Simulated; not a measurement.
# C: energies, forces and stress near the listed structure, part 2 of 2

A set of self-consistent runs on C under further strains and shifts, swapped elements, distortions that keep the symmetry, to map its energy surface near the listed cell.

DFT PBE, scalar-relativistic, plane waves, PAW. Earlier steps stand in the parts before.

### Step 7. Substitution of an element, cell strained: C → Pb

Input file input.yaml:

```yaml
crystal:
  lattice:
    - [0.0, 2.8048212308, 2.8048212308]
    - [2.8048212308, 0.0, 2.8048212308]
    - [2.8048212308, 2.8048212308, 0.0]
  atoms:
    - { symbol: Pb, position: [0.5, 0.5, 0.5] }
    - { symbol: Pb, position: [0.75, 0.75, 0.75] }
basis:
  ecutwfc: 420
kpoints:
  mp_grid: { grid: [14, 14, 14] }
hamiltonian:
  xc: pbe
scf:
  occupations: { method: gaussian, width: 0.1 }
output:
  forces: true
  stress: true
  eigenvalues: true
```

Launch:

```bash
dft run input.yaml --threads 1 --pin off --max-ram 1331MiB --backend cpu --events-out ev --progress --plain --runs-dir out
```

The program printed (excerpt; [...] marks lines left out):

```text
Warning: RAYON_NUM_THREADS=1 ignored (pool sized by the plan → 1); use --threads N
[...]
Pseudopotentials: kind: paw
Pseudopotential: Pb, paw, valence charge 14, recommended cutoff 420 eV (normal), Pb.paw
Functional definition: PBE
[...]
Crystal: 2 atoms, lattice volume = 44.131 Å³
Basis set: ecut = 420 eV, 869 PW (Γ), exchange–correlation on 54×54×54 points (8 copies of the dense FFT grid, shifted against one another)
Bands: 18, of which v1, the nominal top of the filled ones, is band 14 counted from 1 (13 counted from 0)
Symmetry: 48 space group operations
Space group: Fd-3m (ITA 227), of the structure as read, at distance tolerance 3.5e-5 Å
k-points: 104 of 2744
[...]
SCF iter   1: F=—  HF=-23805.777740 eV  |F-HF|=—  |Δ(HF+E_count)|=         —  Δρ=3.82e-3  dr2=1.05e-2  ethr=1.77e-3  ⟨swp⟩=7.6  Hψ=11772  notcnv=0
[...]
SCF iter   6: F=-23805.776037 eV  HF=-23805.776037 eV  |F-HF|=1.94e-7  |Δ(HF+E_count)|=   1.75e-6  Δρ=1.43e-5  dr2=7.15e-8  ethr=3.57e-10  ⟨swp⟩=8.0  Hψ=12318  notcnv=0
[...]
SCF converged after 6 iterations
Free energy (F): -23805.776037 eV
[...]
E sigma→0 (E₀):  -23805.774968 eV
Entropy (-TS):   -0.002137 eV (-1.069 meV/atom)
Fermi energy:    17.661114 eV
[...]
--- Forces (eV/Å), atoms counted from 1 ---
  atom   1  Pb     0.00000000     0.00000000     0.00000000
  atom   2  Pb    -0.00000000     0.00000000     0.00000000
[...]
--- Stress (GPa, compression-positive) ---
       93.817939      -0.000000      -0.000000
       -0.000000      93.817939      -0.000000
       -0.000000       0.000000      93.817939
  P = ⅓ Tr σ = 93.8179 GPa (938.179 kbar)
--- Band table (eV; the first three rows and the last of 104) ---
  k-point 0: bands = ["-2.9007", "-2.9007", "-2.9007", "-2.6972", "-2.6972", "-0.9821", "-0.9821", "-0.9821", "-0.5475", "-0.5475", "0.7237", "17.5540", "18.4412", "18.4412", "18.4412", "20.1369", "20.1369", "20.1369"]
[...]
```

Run time: 11 s. Hardware: 1 thread of an x86-64 CPU, shared host; peak memory 0.37 GiB.

### Step 8. A run with other settings

Edit input.yaml of step 7 so:

```diff
@@ -16,5 +16,7 @@
   occupations: { method: gaussian, width: 0.1 }
+  convergence: { dr2_threshold: 1.0e-20 }
+  max_iter: 80
 output:
   forces: true
+  eigenvalues: true
   stress: true
-  eigenvalues: true
```

Launch:

```bash
dft run input.yaml --threads 1 --pin off --max-ram 1331MiB --backend cpu --events-out ev --progress --plain --runs-dir out
```

The program printed (excerpt; [...] marks lines left out):

```text
Warning: RAYON_NUM_THREADS=1 ignored (pool sized by the plan → 1); use --threads N
[...]
[... 3 set-up lines as earlier in the session ...]
[...]
Crystal: 2 atoms, lattice volume = 44.131 Å³
Basis set: ecut = 420 eV, 869 PW (Γ), exchange–correlation on 54×54×54 points (8 copies of the dense FFT grid, shifted against one another)
Bands: 18, of which v1, the nominal top of the filled ones, is band 14 counted from 1 (13 counted from 0)
[... 2 set-up lines as earlier in the session ...]
k-points: 104 of 2744
[...]
SCF iter   1: F=—  HF=-23805.777740 eV  |F-HF|=—  |Δ(HF+E_count)|=         —  Δρ=3.82e-3  dr2=1.05e-2  ethr=1.77e-3  ⟨swp⟩=7.6  Hψ=11772  notcnv=0
[...]
SCF iter  14: F=-23805.776037 eV  HF=-23805.776037 eV  |F-HF|=7.28e-12  |Δ(HF+E_count)|=  7.28e-12  Δρ=5.74e-12  dr2=7.71e-21  ethr=1.00e-12  ⟨swp⟩=2.0  Hψ=2547  notcnv=0
[...]
SCF converged after 14 iterations
Free energy (F): -23805.776037 eV
[...]
E sigma→0 (E₀):  -23805.774969 eV
Entropy (-TS):   -0.002137 eV (-1.068 meV/atom)
Fermi energy:    17.661305 eV
[...]
--- Forces (eV/Å), atoms counted from 1 ---
  atom   1  Pb     0.00000000     0.00000000     0.00000000
  atom   2  Pb     0.00000000    -0.00000000    -0.00000000
[...]
--- Stress (GPa, compression-positive) ---
       93.817311       0.000000       0.000000
       -0.000000      93.817311      -0.000000
       -0.000000       0.000000      93.817311
  P = ⅓ Tr σ = 93.8173 GPa (938.173 kbar)
--- Band table (eV; the first three rows and the last of 104) ---
  k-point 0: bands = ["-2.9005", "-2.9005", "-2.9005", "-2.6971", "-2.6971", "-0.9820", "-0.9820", "-0.9820", "-0.5473", "-0.5473", "0.7237", "17.5540", "18.4413", "18.4413", "18.4413", "20.1369", "20.1369", "20.1369"]
[...]
```

Wall time 16 s (1 thread of an x86-64 CPU, shared host); peak memory 0.37 GiB.

### Step 9. A look at that input

The program finished normally. That alone doesn't make the input a sound one.

Look at the input: scf.convergence.dr2_threshold is 1.0e-20. What could go wrong: threshold needlessly tight. Here it did no harm, as the sound run's energy shows (within 1 meV an atom).

To undo it: delete scf.convergence.dr2_threshold (the default then holds).

```csv
run,ending,energy change,pressure (GPa),gap (eV),force (eV/Å),cycles,time
step 7,converged,0,93.8,0.00,0.00,6,11 s
altered,converged,0.0 meV/atom,93.8,0.00,0.00,14,16 s
```

With the changed convergence setting the energy agrees within 0.5 meV/atom. Cost: 14 SCF cycles against 6, 16 s against 11 s.

### Step 10. A distortion that keeps the symmetry

Against the listed cell: strain xx, yy, zz, yz, xz, xy = +4.6, +4.6, +4.6, +0.0, +0.0, +0.0 %.

Input file input.yaml:

```yaml
crystal:
  lattice:
    - [0.0, 1.864598202, 1.864598202]
    - [1.864598202, 0.0, 1.864598202]
    - [1.864598202, 1.864598202, 0.0]
  atoms:
    - { symbol: C, position: [0.5, 0.5, 0.5] }
    - { symbol: C, position: [0.75, 0.75, 0.75] }
basis:
  ecutwfc: 420
kpoints:
  mp_grid: { grid: [12, 12, 12] }
hamiltonian:
  xc: pbe
scf:
  occupations: { method: gaussian, width: 0.02 }
output:
  forces: true
  stress: true
  eigenvalues: true
```

Launch:

```bash
dft run input.yaml --threads 1 --pin off --max-ram 1331MiB --backend cpu --events-out ev --progress --plain --runs-dir out
```

The program printed (excerpt; [...] marks lines left out):

```text
Warning: RAYON_NUM_THREADS=1 ignored (pool sized by the plan → 1); use --threads N
[...]
[... 3 set-up lines as earlier in the session ...]
[...]
Crystal: 2 atoms, lattice volume = 12.965 Å³
Basis set: ecut = 420 eV, 259 PW (Γ), exchange–correlation on 36×36×36 points (8 copies of the dense FFT grid, shifted against one another)
Bands: 8, of which v1, the nominal top of the filled ones, is band 4 counted from 1 (3 counted from 0)
[... 2 set-up lines as earlier in the session ...]
k-points: 72 of 1728
[...]
SCF iter   1: F=—  HF=-501.376448 eV  |F-HF|=—  |Δ(HF+E_count)|=         —  Δρ=2.95e-3  dr2=7.00e-4  ethr=1.77e-3  ⟨swp⟩=4.9  Hψ=3691  notcnv=0
[...]
SCF iter   6: F=-501.376264 eV  HF=-501.376264 eV  |F-HF|=6.25e-13  |Δ(HF+E_count)|=  1.13e-10  Δρ=1.97e-7  dr2=2.67e-12  ethr=9.98e-12  ⟨swp⟩=1.0  Hψ=1728  notcnv=0
[...]
SCF converged after 6 iterations
Free energy (F): -501.376264 eV
[...]
E sigma→0 (E₀):  -501.376264 eV
Fermi energy:    12.960317 eV
[...]
--- Forces (eV/Å), atoms counted from 1 ---
  atom   1  C     -0.00000000    -0.00000000    -0.00000000
  atom   2  C     -0.00000000    -0.00000000    -0.00000000
[...]
--- Stress (GPa, compression-positive) ---
      -43.951115       0.000000       0.000000
        0.000000     -43.951115       0.000000
        0.000000      -0.000000     -43.951115
  P = ⅓ Tr σ = -43.9511 GPa (-439.511 kbar)
--- Band table (eV; the first three rows and the last of 72) ---
  k-point 0: bands = ["-8.7361", "11.0268", "11.0268", "11.0268", "16.2591", "16.2591", "16.2591", "21.4000"]
[...]
```

Wall time 1.8 s (1 thread of an x86-64 CPU, shared host); peak memory 0.27 GiB.

### Step 11. Variant: ecutwfc 500 eV

Edit input.yaml of step 10 so:

```diff
@@ -9,3 +9,3 @@
 basis:
-  ecutwfc: 420
+  ecutwfc: "500 eV"
 kpoints:
@@ -18,3 +18,3 @@
   forces: true
+  eigenvalues: true
   stress: true
-  eigenvalues: true
```

Launch:

```bash
dft run input.yaml --threads 1 --pin off --max-ram 1331MiB --backend cpu --events-out ev --progress --plain --runs-dir out
```

The program printed (excerpt; [...] marks lines left out):

```text
Warning: RAYON_NUM_THREADS=1 ignored (pool sized by the plan → 1); use --threads N
[...]
[... 3 set-up lines as earlier in the session ...]
[...]
Crystal: 2 atoms, lattice volume = 12.965 Å³
Basis set: ecut = 500 eV, 331 PW (Γ), exchange–correlation on 40×40×40 points (8 copies of the dense FFT grid, shifted against one another)
Bands: 8, of which v1, the nominal top of the filled ones, is band 4 counted from 1 (3 counted from 0)
[... 2 set-up lines as earlier in the session ...]
k-points: 72 of 1728
[...]
SCF iter   1: F=—  HF=-501.382695 eV  |F-HF|=—  |Δ(HF+E_count)|=         —  Δρ=3.10e-3  dr2=7.48e-4  ethr=1.77e-3  ⟨swp⟩=5.2  Hψ=3753  notcnv=0
[...]
SCF iter   6: F=-501.382541 eV  HF=-501.382541 eV  |F-HF|=6.82e-13  |Δ(HF+E_count)|=  3.09e-10  Δρ=1.87e-7  dr2=2.11e-12  ethr=7.46e-12  ⟨swp⟩=1.0  Hψ=1734  notcnv=0
[...]
SCF converged after 6 iterations
Free energy (F): -501.382541 eV
[...]
E sigma→0 (E₀):  -501.382541 eV
Fermi energy:    12.960156 eV
[...]
--- Forces (eV/Å), atoms counted from 1 ---
  atom   1  C     -0.00000000     0.00000000     0.00000000
  atom   2  C     -0.00000000    -0.00000000     0.00000000
[...]
--- Stress (GPa, compression-positive) ---
      -44.019293       0.000000      -0.000000
        0.000000     -44.019293      -0.000000
       -0.000000      -0.000000     -44.019293
  P = ⅓ Tr σ = -44.0193 GPa (-440.193 kbar)
--- Band table (eV; the first three rows and the last of 72) ---
  k-point 0: bands = ["-8.7352", "11.0272", "11.0272", "11.0272", "16.2571", "16.2571", "16.2571", "21.4028"]
[...]
```

It took 2.1 s on 1 thread of an x86-64 CPU, shared host; peak memory 0.27 GiB.

```csv
run,ending,energy change,pressure (GPa),gap (eV),force (eV/Å),cycles,time
step 10,converged,0,-44.0,3.87,0.00,6,1.8 s
variant,converged,-3.1 meV/atom,-44.0,3.87,0.00,6,2.1 s
```

Changing the cutoff moves the energy by -3.1 meV/atom. More plane waves (500 against 420 eV) lower the energy, so the reference carries about that much basis error.

### Step 12. All points side by side

The summary covers parts 1 to 2.

```
step                                               case  energy (meV/atom)  pressure (GPa)  largest force (eV/Å)  gap on the mesh (eV)
   2                    a change within the space group               +0.0           -26.9                  0.00                  4.00
   3                         a change within a subgroup              +11.3           -15.4                  0.00                  2.63
   5  substitution of an element, cell strained: C → Sn                n/a           100.8                  0.00                  0.00
   7  substitution of an element, cell strained: C → Pb                n/a            93.8                  0.00                  0.00
  10               a distortion that keeps the symmetry              +82.5           -44.0                  0.00                  3.87
```

Energies are counted from step 2, with the smearing taken to zero. Other atoms or functionals have another zero of energy (n/a). A gap of 0.00 means none on the mesh at this level.

**Reading.** Among the distorted cells of the listed formula and level the gap runs from 2.63 eV to 4.00 eV. These runs have no spin-orbit coupling; with Pb it would split and shift bands.

The gaps are Kohn-Sham values of a semilocal functional, not quasiparticle or optical gaps. 
